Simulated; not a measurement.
# HfTeS: one candidate of a structure search

The task: take a trial cell of HfTeS to zero force and stress.

Computed with an electronic-structure code (DFT PBE, scalar-relativistic, plane waves, PAW, unless a step's input says otherwise).

## 1. Starting point

The structure is orthorhombic, space group Pmmm (No. 47). The conventional cell has a = 4.115 Å, b = 4.158 Å, c = 4.244 Å, α = 90.00°, β = 90.00°, γ = 90.00°. Hf (site symmetry mmm) is surrounded by 4 Te at 2.92 Å. Te (site symmetry mmm) has 2 S at 2.12 Å and 4 Hf at 2.92 Å in its first shell of neighbours. Around S (site symmetry mmm) lie 2 Te at 2.12 Å.

As a file:

```
CELL_PARAMETERS angstrom
4.11487 0.00000 0.00000
0.00000 4.15769 0.00000
0.00000 0.00000 4.24443
ATOMIC_POSITIONS crystal
Hf 0.00000 0.00000 0.00000
Te 0.50000 0.50000 0.00000
S 0.50000 0.50000 0.50000
```

A structure generator made this guess: species swapped into a database cell of ErCoC (Pmmm, No. 47), with Hf on the Er sites, S on the Co sites and Te on the C sites. Its size is a rough estimate.

## 2. The guess as it stands, on a coarse mesh

Input file input.yaml:

```yaml
crystal:
  lattice:
    - [4.11486922, 0.0, 0.0]
    - [0.0, 4.15768522, 0.0]
    - [0.0, 0.0, 4.24443478]
  atoms:
    - { symbol: Hf, position: [0.0, 0.0, 0.0] }
    - { symbol: Te, position: [0.5, 0.5, 0.0] }
    - { symbol: S, position: [0.5, 0.5, 0.5] }
basis:
  ecutwfc: 420
kpoints:
  mp_grid: { grid: [4, 4, 4] }
hamiltonian:
  xc: pbe
scf:
  occupations: { method: gaussian, width: 0.1 }
  lower_state_search: "off"
output:
  forces: true
  stress: true
  eigenvalues: true
```

Run with:

```sh
dft run input.yaml --threads 1 --pin off --max-ram 2560MiB --backend cpu --events-out ev --progress --plain --runs-dir out
```

The program printed, cut to the lines that bear on the results:

```text
Warning: RAYON_NUM_THREADS=1 ignored (pool sized by the plan → 1); use --threads N
[...]
Pseudopotentials: kind: paw
Pseudopotential: Hf, paw, valence charge 26, recommended cutoff 420 eV (normal), Hf.paw
Pseudopotential: Te, paw, valence charge 16, recommended cutoff 420 eV (normal), Te.paw
Pseudopotential: S, paw, valence charge 6, recommended cutoff 420 eV (normal), S.paw
Functional definition: PBE
[...]
Crystal: 3 atoms, lattice volume = 72.615 Å³
Basis set: ecut = 420 eV, 1391 PW (Γ), exchange–correlation on 60×60×60 points (8 copies of the dense FFT grid, shifted against one another)
Bands: 29, of which v1, the nominal top of the filled ones, is band 24 counted from 1 (23 counted from 0)
Symmetry: 8 space group operations
Space group: Pmmm (ITA 47), of the structure as read, at distance tolerance 4.2e-5 Å
k-points: 27 of 64
[...]
SCF iter   1: F=—  HF=-23598.363047 eV  |F-HF|=—  |Δ(HF+E_count)|=         —  Δρ=1.08e-2  dr2=1.56e-1  ethr=1.77e-3  ⟨swp⟩=6.4  Hψ=3611  notcnv=0
[...]
SCF iter   9: F=-23598.328962 eV  HF=-23598.328962 eV  |F-HF|=5.49e-9  |Δ(HF+E_count)|=   5.06e-8  Δρ=4.85e-6  dr2=2.48e-8  ethr=2.08e-10  ⟨swp⟩=7.8  Hψ=3390  notcnv=0
[...]
SCF converged after 9 iterations
Free energy (F): -23598.328962 eV
[...]
E sigma→0 (E₀):  -23598.321193 eV
Entropy (-TS):   -0.015539 eV (-5.180 meV/atom)
Fermi energy:    13.053584 eV
[...]
--- Forces (eV/Å), atoms counted from 1 ---
  atom   1  Hf     0.00000000     0.00000000    -0.00000000
  atom   2  Te    -0.00000000     0.00000000    -0.00000000
  atom   3  S      0.00000000     0.00000000    -0.00000000
[...]
--- Stress (GPa, compression-positive) ---
        1.680166       0.000000      -0.000000
        0.000000       2.083913      -0.000000
       -0.000000      -0.000000      76.594358
  P = ⅓ Tr σ = 26.7861 GPa (267.861 kbar)
--- Band table (eV; the first three rows and the last of 27) ---
[...]
```

Run time: 9.4 s. Hardware: 1 thread of Intel Xeon at 2.50GHz (Skylake/Cascade Lake), shared host; peak memory 0.4 GiB.

The probe gives pressure 26.8 GPa, largest force 0.00 eV/Å, gap on this mesh none (metal). A guess like this is first relaxed loosely on the coarse mesh.

## 3. A loose first relaxation

Changes to input.yaml since step 2:

```diff
@@ -22 +22,6 @@
   eigenvalues: true
+relax:
+  adjacent_minimum: "off"
+  f_tol: 0.04
+  max_steps: 70
+  cell: { stress_tol: 0.4 }
```

Run with:

```sh
dft run input.yaml --threads 1 --pin off --max-ram 2560MiB --backend cpu --events-out ev --progress --plain --runs-dir out
```

The program printed:

```text
Warning: RAYON_NUM_THREADS=1 ignored (pool sized by the plan → 1); use --threads N
Engine: dft, x86_64-unknown-linux-gnu
[... 5 set-up lines as earlier in the session ...]
  parameter kappa = 0.804
  parameter beta = 0.06672455060314922
  exchange = pbe_x(kappa = kappa, mu = beta*pi^2/3)
  correlation = pbe_c(beta = beta)
Crystal: 3 atoms, lattice volume = 72.615 Å³
Basis set: ecut = 420 eV, 1391 PW (Γ), exchange–correlation on 60×60×60 points (8 copies of the dense FFT grid, shifted against one another)
Bands: 29, of which v1, the nominal top of the filled ones, is band 24 counted from 1 (23 counted from 0)
[... 2 set-up lines as earlier in the session ...]
k-points: 27 of 64
Non-local potential: Hf, projectors of the file, l = 0: 3, l = 1: 2, l = 2: 2, l = 3: 3
Non-local potential: Te, projectors of the file, l = 0: 2, l = 1: 2, l = 2: 2, l = 3: 2
Non-local potential: S, projectors of the file, l = 0: 2, l = 1: 2, l = 2: 2
PAW form: soft (Blöchl's): semilocal exchange-correlation on the pseudo side does not see the compensation charge
PAW one-centre angular grid: Hf, 590 points (default); XC on 64 Gauss nodes
PAW one-centre angular grid: Te, 590 points (default); XC on 64 Gauss nodes
PAW one-centre angular grid: S, 110 points (default); XC on 64 Gauss nodes
Initial density: superposition of atomic densities (neutral atoms: chi_scale 0, normalization atom), corrected by the library's trained network
Initial wavefunctions: pseudopotential atomic-orbital guess
Functional: x = pbe(κ = 0.804, μ = 0.2195149727645171), c = pbe(β = 0.06672455060314922)
SCF iter   1: F=—  HF=-23598.363047 eV  |F-HF|=—  |Δ(HF+E_count)|=         —  Δρ=1.08e-2  dr2=1.56e-1  ethr=1.77e-3  ⟨swp⟩=6.4  Hψ=3611  notcnv=0
preconditioner: auto → Kerker (q_TF=auto, 2.546 Å⁻¹)  [metal: Δε(μ)=0.068 eV  Ē_g=11.182 eV  σ=0.100 eV  W_gap=0.37  n_scr=18 (ndim 8)  ℏωp=23.9 eV  f_vac=0.000  D(μ)=2.55/eV (n_scr^D=18)]
SCF iter   2: F=—  HF=-23598.336236 eV  |F-HF|=—  |Δ(HF+E_count)|=   2.68e-2  Δρ=5.99e-3  dr2=4.00e-2  ethr=3.24e-4  ⟨swp⟩=1.1  Hψ=1001  notcnv=0
SCF iter   3: F=—  HF=-23598.331862 eV  |F-HF|=—  |Δ(HF+E_count)|=   4.37e-3  Δρ=2.19e-3  dr2=6.43e-3  ethr=8.33e-5  ⟨swp⟩=2.0  Hψ=1144  notcnv=0
SCF iter   4: F=—  HF=-23598.329284 eV  |F-HF|=—  |Δ(HF+E_count)|=   2.58e-3  Δρ=1.47e-3  dr2=2.73e-3  ethr=1.34e-5  ⟨swp⟩=2.0  Hψ=1416  notcnv=0
SCF iter   5: F=—  HF=-23598.328878 eV  |F-HF|=—  |Δ(HF+E_count)|=   4.06e-4  Δρ=3.75e-4  dr2=2.05e-4  ethr=5.68e-6  ⟨swp⟩=2.0  Hψ=900  notcnv=0
SCF iter   6: F=—  HF=-23598.328878 eV  |F-HF|=—  |Δ(HF+E_count)|=   3.99e-7  Δρ=1.50e-4  dr2=1.91e-5  ethr=4.28e-7  ⟨swp⟩=2.1  Hψ=1389  notcnv=0
SCF iter   7: F=—  HF=-23598.328962 eV  |F-HF|=—  |Δ(HF+E_count)|=   8.39e-5  Δρ=2.92e-5  dr2=8.53e-7  ethr=3.98e-8  ⟨swp⟩=2.4  Hψ=1405  notcnv=0  defer=6
SCF iter   8: F=—  HF=-23598.328962 eV  |F-HF|=—  |Δ(HF+E_count)|=   3.85e-7  Δρ=1.52e-5  dr2=1.70e-7  ethr=1.78e-9  ⟨swp⟩=2.0  Hψ=1416  notcnv=0  defer=6
SCF iter   9: F=-23598.328962 eV  HF=-23598.328962 eV  |F-HF|=5.52e-9  |Δ(HF+E_count)|=   5.05e-8  Δρ=4.85e-6  dr2=2.47e-8  ethr=2.08e-10  ⟨swp⟩=7.7  Hψ=3389  notcnv=0
SCF 1 converged in 9 iterations: F = -23598.328962 eV  dr2 = 2.47e-8
relax step   1: F+E_penalty+E_count = -23598.32896217 eV  Δ(F+E_penalty+E_count) = +0.000e0 eV  max|allowed force component| = 7.428e-29 eV/Å  Δτ_max = 0.0000 Å  P = +26.786 GPa  Ω = 72.615 Å³  (9 SCF iters, dr2 threshold 1.00e-7 eV, accepted)
Crystal: 3 atoms, lattice volume = 76.358 Å³
Basis set: ecut = 420 eV, 1479 PW (Γ), exchange–correlation on 60×60×60 points (8 copies of the dense FFT grid, shifted against one another)
Initial density: handed on by an earlier stage of this run
Initial wavefunctions: those handed on with the density
iter 1 solved again at ethr=1.37e-4 eV; its pass at ethr=3.10e-3 eV (dr2=6.58e-2 eV) is discarded
SCF iter   1: F=—  HF=-23599.704233 eV  |F-HF|=—  |Δ(HF+E_count)|=         —  Δρ=6.78e-3  dr2=6.61e-2  ethr=1.37e-4  ⟨swp⟩=1.9  Hψ=4087  notcnv=0
preconditioner: auto → Kerker (q_TF=auto, 2.525 Å⁻¹)  [metal: Δε(μ)=0.044 eV  Ē_g=11.031 eV  σ=0.100 eV  W_gap=0.24  n_scr=18 (ndim 8)  ℏωp=23.3 eV  f_vac=0.002  D(μ)=4.15/eV (n_scr^D=32)]
SCF iter   2: F=—  HF=-23599.694491 eV  |F-HF|=—  |Δ(HF+E_count)|=   9.74e-3  Δρ=3.87e-3  dr2=2.12e-2  ethr=1.37e-4  ⟨swp⟩=1.7  Hψ=818  notcnv=0
SCF iter   3: F=—  HF=-23599.691089 eV  |F-HF|=—  |Δ(HF+E_count)|=   3.40e-3  Δρ=1.11e-3  dr2=1.79e-3  ethr=4.41e-5  ⟨swp⟩=2.0  Hψ=1151  notcnv=0
SCF iter   4: F=—  HF=-23599.690248 eV  |F-HF|=—  |Δ(HF+E_count)|=   8.42e-4  Δρ=8.01e-4  dr2=7.26e-4  ethr=3.73e-6  ⟨swp⟩=2.0  Hψ=1441  notcnv=0
SCF iter   5: F=—  HF=-23599.690263 eV  |F-HF|=—  |Δ(HF+E_count)|=   1.57e-5  Δρ=2.43e-4  dr2=6.71e-5  ethr=1.51e-6  ⟨swp⟩=2.0  Hψ=1011  notcnv=0
SCF iter   6: F=—  HF=-23599.690367 eV  |F-HF|=—  |Δ(HF+E_count)|=   1.03e-4  Δρ=7.67e-5  dr2=5.33e-6  ethr=1.40e-7  ⟨swp⟩=2.0  Hψ=1303  notcnv=0
SCF iter   7: F=—  HF=-23599.690369 eV  |F-HF|=—  |Δ(HF+E_count)|=   2.39e-6  Δρ=2.66e-5  dr2=7.26e-7  ethr=1.11e-8  ⟨swp⟩=2.0  Hψ=1431  notcnv=0
SCF iter   8: F=-23599.690369 eV  HF=-23599.690369 eV  |F-HF|=5.80e-9  |Δ(HF+E_count)|=   3.77e-7  Δρ=8.22e-6  dr2=6.14e-8  ethr=6.25e-10  ⟨swp⟩=6.0  Hψ=3495  notcnv=0
SCF 2 converged in 8 iterations: F = -23599.690369 eV  dr2 = 6.14e-8
relax step   2: F+E_penalty+E_count = -23599.69036945 eV  Δ(F+E_penalty+E_count) = -1.361e0 eV  max|allowed force component| = 1.315e-29 eV/Å  Δτ_max = 0.0000 Å  P = +16.249 GPa  Ω = 76.358 Å³  energy of the carried Pulay correction = -9.262e-4 eV  (8 SCF iters, dr2 threshold 3.00e-7 eV, accepted)
Crystal: 3 atoms, lattice volume = 79.304 Å³
Basis set: ecut = 420 eV, 1543 PW (Γ), exchange–correlation on 60×60×60 points (8 copies of the dense FFT grid, shifted against one another)
iter 1 solved again at ethr=3.74e-4 eV; its pass at ethr=3.10e-3 eV (dr2=1.80e-1 eV) is discarded
SCF iter   1: F=—  HF=-23600.652838 eV  |F-HF|=—  |Δ(HF+E_count)|=         —  Δρ=9.63e-3  dr2=1.80e-1  ethr=3.74e-4  ⟨swp⟩=2.0  Hψ=4163  notcnv=0
preconditioner: auto → Kerker (q_TF=auto, 2.509 Å⁻¹)  [metal: Δε(μ)=0.028 eV  Ē_g=10.895 eV  σ=0.100 eV  W_gap=0.16  n_scr=18 (ndim 8)  ℏωp=22.8 eV  f_vac=0.002  D(μ)=5.26/eV (n_scr^D=64)]
SCF iter   2: F=—  HF=-23600.632330 eV  |F-HF|=—  |Δ(HF+E_count)|=   2.05e-2  Δρ=5.69e-3  dr2=7.05e-2  ethr=3.74e-4  ⟨swp⟩=1.0  Hψ=783  notcnv=0
SCF iter   3: F=—  HF=-23600.620894 eV  |F-HF|=—  |Δ(HF+E_count)|=   1.14e-2  Δρ=1.26e-3  dr2=1.90e-3  ethr=1.47e-4  ⟨swp⟩=2.0  Hψ=1118  notcnv=0
SCF iter   4: F=—  HF=-23600.619519 eV  |F-HF|=—  |Δ(HF+E_count)|=   1.37e-3  Δρ=9.63e-4  dr2=8.41e-4  ethr=3.97e-6  ⟨swp⟩=2.0  Hψ=1459  notcnv=0
SCF iter   5: F=—  HF=-23600.619632 eV  |F-HF|=—  |Δ(HF+E_count)|=   1.13e-4  Δρ=3.11e-4  dr2=1.14e-4  ethr=1.75e-6  ⟨swp⟩=2.3  Hψ=1434  notcnv=0
SCF iter   6: F=—  HF=-23600.619726 eV  |F-HF|=—  |Δ(HF+E_count)|=   9.35e-5  Δρ=1.16e-4  dr2=1.66e-5  ethr=2.37e-7  ⟨swp⟩=2.0  Hψ=1101  notcnv=0
SCF iter   7: F=—  HF=-23600.619731 eV  |F-HF|=—  |Δ(HF+E_count)|=   5.48e-6  Δρ=3.76e-5  dr2=2.02e-6  ethr=3.46e-8  ⟨swp⟩=2.0  Hψ=1426  notcnv=0
SCF iter   8: F=-23600.619731 eV  HF=-23600.619731 eV  |F-HF|=6.23e-8  |Δ(HF+E_count)|=   3.82e-7  Δρ=1.02e-5  dr2=9.86e-8  ethr=6.25e-10  ⟨swp⟩=3.9  Hψ=3720  notcnv=0
the search or the solves at the SCF's close seem to have found levels that the self-consistency loop had missed (the run counts 1). By its estimate they hold under 1e-12 electrons; where the run keeps them, the occupations were computed again with them
SCF 3 converged in 8 iterations: F = -23600.619731 eV  dr2 = 9.86e-8
relax step   3: F+E_penalty+E_count = -23600.61973138 eV  Δ(F+E_penalty+E_count) = -9.294e-1 eV  max|allowed force component| = 1.972e-30 eV/Å  Δτ_max = 0.0000 Å  P = +9.871 GPa  Ω = 79.304 Å³  energy of the carried Pulay correction = -1.683e-3 eV  (8 SCF iters, dr2 threshold 3.00e-7 eV, accepted)
[... from here on, the SCF cycles and remarks between the steps are left out ...]
relax step   4: F+E_penalty+E_count = -23601.27347552 eV  Δ(F+E_penalty+E_count) = -6.537e-1 eV  max|allowed force component| = 8.415e-30 eV/Å  Δτ_max = 0.0000 Å  P = +5.295 GPa  Ω = 81.086 Å³  energy of the carried Pulay correction = -2.217e-3 eV  (9 SCF iters, dr2 threshold 3.00e-7 eV, accepted)
relax step   5: F+E_penalty+E_count = -23601.65583267 eV  Δ(F+E_penalty+E_count) = -3.824e-1 eV  max|allowed force component| = 2.104e-29 eV/Å  Δτ_max = 0.0000 Å  P = +3.495 GPa  Ω = 81.135 Å³  energy of the carried Pulay correction = -2.444e-3 eV  (8 SCF iters, dr2 threshold 3.00e-7 eV, accepted)
relax step   6: F+E_penalty+E_count = -23601.74271929 eV  Δ(F+E_penalty+E_count) = -8.689e-2 eV  max|allowed force component| = 2.235e-30 eV/Å  Δτ_max = 0.0000 Å  P = +0.920 GPa  Ω = 83.489 Å³  energy of the carried Pulay correction = -3.026e-3 eV  (7 SCF iters, dr2 threshold 3.00e-7 eV, accepted)
relax step   7: F+E_penalty+E_count = -23601.74520840 eV  Δ(F+E_penalty+E_count) = -2.489e-3 eV  max|allowed force component| = 1.735e-29 eV/Å  Δτ_max = 0.0000 Å  P = -0.267 GPa  Ω = 84.868 Å³  energy of the carried Pulay correction = -3.288e-3 eV  (7 SCF iters, dr2 threshold 3.00e-7 eV, accepted)
relax step   8: F+E_penalty+E_count = -23601.74581779 eV  Δ(F+E_penalty+E_count) = -6.094e-4 eV  max|allowed force component| = 1.473e-29 eV/Å  Δτ_max = 0.0000 Å  P = -0.007 GPa  Ω = 84.540 Å³  energy of the carried Pulay correction = -3.234e-3 eV  (6 SCF iters, dr2 threshold 3.00e-7 eV, accepted)
relax step   9: F+E_penalty+E_count = -23601.78356295 eV  Δ(F+E_penalty+E_count) = -3.775e-2 eV  max|allowed force component| = 1.735e-29 eV/Å  Δτ_max = 0.0000 Å  P = +0.705 GPa  Ω = 84.540 Å³  stress off target by 1.91e0 GPa  SCF on the basis re-selected at this cell (its energy is not comparable with the rows above)  (8 SCF iters)
relax step  10: F+E_penalty+E_count = -23601.78827461 eV  Δ(F+E_penalty+E_count) = -4.712e-3 eV  max|allowed force component| = 6.968e-30 eV/Å  Δτ_max = 0.0000 Å  P = +0.155 GPa  Ω = 85.304 Å³  energy of the carried Pulay correction = -1.076e-4 eV  (6 SCF iters, dr2 threshold 3.00e-7 eV, accepted)
relax step  11: F+E_penalty+E_count = -23601.78850285 eV  Δ(F+E_penalty+E_count) = -2.282e-4 eV  max|allowed force component| = 3.471e-29 eV/Å  Δτ_max = 0.0000 Å  P = +0.007 GPa  Ω = 85.522 Å³  energy of the carried Pulay correction = -1.387e-4 eV  (5 SCF iters, dr2 threshold 3.00e-7 eV, accepted)
iter 1 solved again at ethr=1.37e-7 eV; its pass at ethr=3.10e-3 eV (dr2=6.57e-5 eV) is discarded
SCF iter   1: F=—  HF=-23601.788473 eV  |F-HF|=—  |Δ(HF+E_count)|=         —  Δρ=1.01e-4  dr2=3.13e-7  ethr=1.37e-7  ⟨swp⟩=4.0  Hψ=5492  notcnv=0
preconditioner: auto → LDOS  [metal: Δε(μ)=0.037 eV  Ē_g=10.675 eV  σ=0.100 eV  W_gap=0.21  n_scr=20 (ndim 8)  ℏωp=22.0 eV  f_vac=0.056  D(μ)=4.08/eV (n_scr^D=36)  β→1.0]
SCF iter   2: F=—  HF=-23601.788637 eV  |F-HF|=—  |Δ(HF+E_count)|=   1.64e-4  Δρ=1.64e-5  dr2=1.48e-7  ethr=6.53e-10  ⟨swp⟩=2.3  Hψ=1459  notcnv=0
SCF iter   3: F=—  HF=-23601.788636 eV  |F-HF|=—  |Δ(HF+E_count)|=   2.88e-7  Δρ=6.28e-6  dr2=5.24e-8  ethr=3.09e-10  ⟨swp⟩=2.1  Hψ=1454  notcnv=0
SCF iter   4: F=—  HF=-23601.788636 eV  |F-HF|=—  |Δ(HF+E_count)|=   2.84e-8  Δρ=2.02e-6  dr2=6.40e-9  ethr=1.09e-10  ⟨swp⟩=2.0  Hψ=1422  notcnv=0
SCF iter   5: F=-23601.788636 eV  HF=-23601.788636 eV  |F-HF|=1.44e-9  |Δ(HF+E_count)|=   1.41e-9  Δρ=9.71e-7  dr2=1.90e-9  ethr=4.00e-12  ⟨swp⟩=5.7  Hψ=3299  notcnv=0
SCF 12 converged in 5 iterations: F = -23601.788636 eV  dr2 = 1.90e-9
relax step  12: F+E_penalty+E_count = -23601.78863635 eV  Δ(F+E_penalty+E_count) = -1.335e-4 eV  max|allowed force component| = 1.052e-30 eV/Å  Δτ_max = 0.0000 Å  P = +0.005 GPa  Ω = 85.522 Å³  stress off target by 2.00e-2 GPa  SCF on the basis re-selected at this cell (its energy is not comparable with the rows above)  (5 SCF iters)
basis re-selected at this cell: Δ(F+E_penalty+E_count) = -1.335e-4 eV, ΔP = -0.001 GPa vs the last step (what re-selecting the basis moved, of the pressure what is left beyond the Pulay correction that the steps carried, after the strain that the cell walked since its last selection, with what the two solves' SCF thresholds leave and, on support functions, any second-order correction that the steps lacked; it is no measure of the basis error at this ecutwfc). This SCF's stress stands 2.00e-2 GPa from its target on what of the cell is left free (relax.cell.stress_tol is 4.00e-1 GPa) and its largest allowed force component is 1.05e-30 eV/Å (relax.f_tol is 4.00e-2 eV/Å): within both
SCF converged after 5 iterations
Free energy (F): -23601.788636 eV
Harris-Foulkes:  -23601.788636 eV  (|F-HF|=1.44e-9)
Internal energy: -23601.768213 eV  (E = F + TS)
E sigma→0 (E₀):  -23601.778425 eV
Entropy (-TS):   -0.020423 eV (-6.808 meV/atom)
Fermi energy:    10.225298 eV
--- Per-component energies (eV) ---
  E_band       = -491.543094
  E_kinetic    = 706.639398
  E_local      = -9203.488250  (includes V_loc(G=0)·N_el)
  E_nonlocal   = -1526.077276
  E_hartree    = 4471.779195
  E_xc         = -518.430280
  E_vxc        = -453.976717  (∫ρ·V_xc dr)
  E_paw        = -12188.824892  (= ΣΔE_a)
  E_vpaw       = 1041.798397  (= ΣTr[D̂ρ^β])
  E_aug_tail   = -0.000193  (compensation charges beyond the density's cutoff)
  E_ewald      = -5343.365914
  E_smearing   = -0.020423  (= −TS)
  E_closure    = 0.000000  (closes the sum)
  Σ components = -23601.788636   (vs F -23601.788636, Δ=0.00e0)
--- Forces (eV/Å), atoms counted from 1 ---
  atom   1  Hf    -0.00000000    -0.00000000     0.00000000
  atom   2  Te     0.00000000     0.00000000     0.00000000
  atom   3  S      0.00000000     0.00000000     0.00000000
  max |Σ_I F_I| component: 1.58e-30 eV/Å
--- Stress (GPa, compression-positive) ---
       -0.000296       0.000000      -0.000000
        0.000000      -0.003546       0.000000
       -0.000000       0.000000       0.019988
  P = ⅓ Tr σ = 0.0054 GPa (0.054 kbar)
--- Band table (eV; the first three rows and the last of 27) ---
  k-point 0: bands = ["-53.5541", "-27.8237", "-27.7748", "-27.7748", "-27.7174", "-27.6767", "-22.3338", "-22.1057", "-22.1055", "-4.0819", "-3.5905", "-3.5716", "-3.5716", "-3.5233", "-3.5167", "-3.4510", "-3.4510", "-0.6137", "3.7458", "7.1189", "7.1208", "8.2160", "9.6799", "9.9132", "9.9146", "10.2381", "10.8472", "10.8485", "11.8814"]
  k-point 1: bands = ["-53.5541", "-27.8235", "-27.7748", "-27.7748", "-27.7174", "-27.6768", "-22.3341", "-22.1057", "-22.1055", "-3.8059", "-3.5901", "-3.5716", "-3.5716", "-3.5234", "-3.5168", "-3.4510", "-3.4510", "-1.4851", "5.2066", "7.3375", "7.3395", "8.2386", "9.2073", "9.2088", "9.9936", "10.2439", "11.0820", "11.2478", "11.2487"]
  k-point 2: bands = ["-53.5541", "-27.8234", "-27.7748", "-27.7748", "-27.7174", "-27.6768", "-22.3343", "-22.1057", "-22.1055", "-3.5917", "-3.5715", "-3.5715", "-3.5234", "-3.5168", "-3.4510", "-3.4510", "-3.2613", "-2.4529", "7.7283", "7.7305", "7.8614", "8.2617", "8.3371", "8.5188", "8.5203", "10.2497", "10.7435", "11.4561", "11.4567"]
  k-point 26: bands = ["-53.5528", "-27.8216", "-27.7757", "-27.7757", "-27.7172", "-27.6697", "-22.3286", "-22.1417", "-22.1416", "-3.5865", "-3.5751", "-3.5751", "-3.5295", "-3.5128", "-3.4473", "-3.4473", "-2.4509", "-2.1076", "5.5267", "5.5275", "7.0569", "7.0573", "8.4356", "9.2005", "10.1154", "10.9981", "10.9984", "11.2174", "12.1592"]
--- Relaxed structure (10 steps of the walk, 10 accepted, 2 SCFs on fresh bases) ---
  F+E_penalty+E_count = -23601.78863635 eV   max|allowed force component| = 1.052e-30 eV/Å   (the final SCF, on the basis selected at the relaxed cell)
  cell:  # Å, volume = 85.5220 Å³
    - [4.009825064135561, 2.089520832003608e-33, 2.9678513050968504e-33]
    - [2.1112626952706663e-33, 4.010667685665638, -7.2694613257615e-33]
    - [3.061474551140987e-33, -7.421137688467676e-33, 5.317845469784058]
  atoms:
    - { symbol: Hf, position: [-8.732167593174476e-35, 0.0, 8.16816573165768e-35] }
    - { symbol: Te, position: [0.49999999999999994, 0.49999999999999994, -5.017956786957327e-35] }
    - { symbol: S, position: [0.49999999999999994, 0.49999999999999994, 0.49999999999999994] }
```

Wall time 1.8 min (1 thread of Intel Xeon at 2.50GHz (Skylake/Cascade Lake), shared host); peak memory 0.43 GiB.

Relaxation path:

| step | E - E(step 1) (eV/cell) | largest force component (eV/Å) | pressure (GPa) | volume (Å³) |
| --- | --- | --- | --- | --- |
| 1 | 0.0000 | 0.0000 | 26.79 | 72.62 |
| 2 | -1.3614 | 0.0000 | 16.25 | 76.36 |
| 3 | -2.2908 | 0.0000 | 9.87 | 79.30 |
| 4 | -2.9445 | 0.0000 | 5.29 | 81.09 |
| 5 | -3.3269 | 0.0000 | 3.50 | 81.13 |
| 6 | -3.4138 | 0.0000 | 0.92 | 83.49 |
| 7 | -3.4162 | 0.0000 | -0.27 | 84.87 |
| 8 | -3.4169 | 0.0000 | -0.01 | 84.54 |
| 9 | -3.4546 | 0.0000 | 0.71 | 84.54 |
| 10 | -3.4593 | 0.0000 | 0.16 | 85.30 |
| 11 | -3.4595 | 0.0000 | 0.01 | 85.52 |
| 12 | -3.4597 | 0.0000 | 0.01 | 85.52 |

Step 1 is the start. Steps 9, 12 each repeat the geometry before them on a plane-wave basis chosen anew, so the energy can jump there without any move.

|  | before | after | change |
| --- | --- | --- | --- |
| a (Å) | 4.115 | 4.010 | -2.6 % |
| b (Å) | 4.158 | 4.011 | -3.5 % |
| c (Å) | 4.244 | 5.318 | +25.3 % |
| volume (Å³/atom) | 24.21 | 28.51 | +17.8 % |
| shortest distance (Å) | 2.122 | 2.659 | +25.3 % |
| space group (0.01 Å) | Pmmm | P4/mmm | changed |

(Continued in part 2 of 2.)
